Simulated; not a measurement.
# Ionisation energy and size from Rb⁺ to Pd⁺

How do ionisation energy and radius run along this set of elements? Each needs two runs, the species and its ion; the difference of their energies is the Δ-SCF value.

Method: Dirac Kohn-Sham, LDA (Slater exchange, Perdew-Wang correlation), spin-unpolarised, spherical densities, finite nucleus; open shells are shared between the two j in proportion to 2j + 1. Code: a radial shooting solver on a logarithmic mesh, Libxc functionals.

## Step 1: The atom as given

```
species : Rb⁺, Sr⁺, Zr⁺, Nb⁺, Mo⁺, Tc⁺, Ru⁺, Rh⁺, Pd⁺
runs    : 18, each species and its next ion
```

## Step 2: Rb⁺, [Kr]

The run's settings:

```text
Z 37
configuration [Kr]
relativity Dirac
functional lda,pw
spin unpolarised
j_filling average
nucleus finite rms 4.2036 fm
c 137.035999084
```

## Step 3: Rb²⁺, [Ar] 3d10 4s2 4p5

Input: that of step 2 with these lines changed.

```diff
@@ -1,3 +1,3 @@
 Z 37
-configuration [Kr]
+configuration [Ar] 3d10 4s2 4p5
 relativity Dirac
```

## Step 4: Sr⁺, [Kr] 5s1

The run's settings:

```text
Z 38
configuration [Kr] 5s1
relativity Dirac
functional lda,pw
spin unpolarised
j_filling average
nucleus finite rms 4.224 fm
c 137.035999084
```

## Step 5: Sr²⁺, [Kr]

Input: that of step 4 with these lines changed.

```diff
@@ -1,3 +1,3 @@
 Z 38
-configuration [Kr] 5s1
+configuration [Kr]
 relativity Dirac
```

## Step 6: Zr⁺, [Kr] 4d2 5s1

The run's settings:

```text
Z 40
configuration [Kr] 4d2 5s1
relativity Dirac
functional lda,pw
spin unpolarised
j_filling average
nucleus finite rms 4.2694 fm
c 137.035999084
```

## Step 7: Zr²⁺, [Kr] 4d2

Input: that of step 6 with these lines changed.

```diff
@@ -1,3 +1,3 @@
 Z 40
-configuration [Kr] 4d2 5s1
+configuration [Kr] 4d2
 relativity Dirac
```

## Step 8: Nb⁺, [Kr] 4d4

The run's settings:

```text
Z 41
configuration [Kr] 4d4
relativity Dirac
functional lda,pw
spin unpolarised
j_filling average
nucleus finite rms 4.324 fm
c 137.035999084
```

## Step 9: Nb²⁺, [Kr] 4d3

Input: that of step 8 with these lines changed.

```diff
@@ -1,3 +1,3 @@
 Z 41
-configuration [Kr] 4d4
+configuration [Kr] 4d3
 relativity Dirac
```

## Step 10: Mo⁺, [Kr] 4d5

The run's settings:

```text
Z 42
configuration [Kr] 4d5
relativity Dirac
functional lda,pw
spin unpolarised
j_filling average
nucleus finite rms 4.4091 fm
c 137.035999084
```

## Step 11: Mo²⁺, [Kr] 4d4

Input: that of step 10 with these lines changed.

```diff
@@ -1,3 +1,3 @@
 Z 42
-configuration [Kr] 4d5
+configuration [Kr] 4d4
 relativity Dirac
```

## Step 12: Tc⁺, [Kr] 4d5 5s1

The run's settings:

```text
Z 43
configuration [Kr] 4d5 5s1
relativity Dirac
functional lda,pw
spin unpolarised
j_filling average
nucleus finite rms 4.4112 fm
c 137.035999084
```

## Step 13: Tc²⁺, [Kr] 4d5

Input: that of step 12 with these lines changed.

```diff
@@ -1,3 +1,3 @@
 Z 43
-configuration [Kr] 4d5 5s1
+configuration [Kr] 4d5
 relativity Dirac
```

## Step 14: Ru⁺, [Kr] 4d7

The run's settings:

```text
Z 44
configuration [Kr] 4d7
relativity Dirac
functional lda,pw
spin unpolarised
j_filling average
nucleus finite rms 4.4809 fm
c 137.035999084
```

## Step 15: Ru²⁺, [Kr] 4d6

Input: that of step 14 with these lines changed.

```diff
@@ -1,3 +1,3 @@
 Z 44
-configuration [Kr] 4d7
+configuration [Kr] 4d6
 relativity Dirac
```

## Step 16: Rh⁺, [Kr] 4d8

The run's settings:

```text
Z 45
configuration [Kr] 4d8
relativity Dirac
functional lda,pw
spin unpolarised
j_filling average
nucleus finite rms 4.4945 fm
c 137.035999084
```

## Step 17: Rh²⁺, [Kr] 4d7

Input: that of step 16 with these lines changed.

```diff
@@ -1,3 +1,3 @@
 Z 45
-configuration [Kr] 4d8
+configuration [Kr] 4d7
 relativity Dirac
```

## Step 18: Pd⁺, [Kr] 4d9

The run's settings:

```text
Z 46
configuration [Kr] 4d9
relativity Dirac
functional lda,pw
spin unpolarised
j_filling average
nucleus finite rms 4.5318 fm
c 137.035999084
```

## Step 19: Pd²⁺, [Kr] 4d8

Input: that of step 18 with these lines changed.

```diff
@@ -1,3 +1,3 @@
 Z 46
-configuration [Kr] 4d9
+configuration [Kr] 4d8
 relativity Dirac
```

Q: Predict the outcome of this session. Wanted: for each run, species; configuration; Δ-SCF; NIST; −ε(HOMO); its level; widest level; its <r>.

As calculated:

```csv
species,configuration,Δ-SCF (eV),NIST (eV),−ε(HOMO) (eV),its level,widest level,its <r> (bohr)
Rb⁺,[Kr],27.764,27.290 (exp.),21.496,4p3/2,4p3/2,1.73
Sr⁺,[Kr] 5s1,11.176,11.030 (exp.),8.581,5s1/2,5s1/2,3.85
Zr⁺,[Kr] 4d2 5s1,13.234,13.130 (exp.),10.129,4d5/2,5s1/2,3.39
Nb⁺,[Kr] 4d4,14.273,14.320 (semi-emp.),9.480,4d5/2,4d5/2,2.07
Mo⁺,[Kr] 4d5,15.700,16.2 (semi-emp.),10.573,4d5/2,4d5/2,1.90
Tc⁺,[Kr] 4d5 5s1,15.195,15.260 (semi-emp.),11.717,5s1/2,5s1/2,3.01
Ru⁺,[Kr] 4d7,18.437,16.8 (semi-emp.),12.668,4d5/2,4d5/2,1.65
Rh⁺,[Kr] 4d8,19.768,18.080 (semi-emp.),13.688,4d5/2,4d5/2,1.56
Pd⁺,[Kr] 4d9,21.083,19.4 (semi-emp.),14.695,4d5/2,4d5/2,1.47
```

**Reading.** Reference values: NIST Atomic Spectra Database (exp. measured, semi-emp. semi-empirical, theory a theoretical value adopted there). By these runs, which need not match the measured order, Rb⁺ holds its electron most tightly (27.764 eV) and Sr⁺ least (11.176 eV); the widest outer orbital is the 5s1/2 of Sr⁺. The Δ-SCF values miss the measured or semi-empirical entries by +3.1 % in the signed mean; the largest miss is +10.0 % (Ru⁺). For Zr⁺ the highest level isn't the widest one, so −ε(HOMO) and <r> belong to different orbitals, and Δ-SCF follows the ion's typed configuration. Elements between those listed are not part of this session, or gave no valid solution. Spin polarisation and multiplet splitting are left out, so open shells lie too high by an amount that depends on their filling. Sharing an open shell by 2j + 1 raises it above the true ground level by a part of the spin-orbit splitting, which enters the differences from NIST.

**Sources of the measured values.**

From NIST Atomic Spectra Database: ionisation energy of Rb⁺ 27.2895 eV; ionisation energy of Sr⁺ 11.0303 eV; ionisation energy of Zr⁺ 13.13 eV.

Timing: 18 timed runs behind this took 0.07 to 0.09 s of wall time each (median 0.08 s), on one thread (processor not recorded).
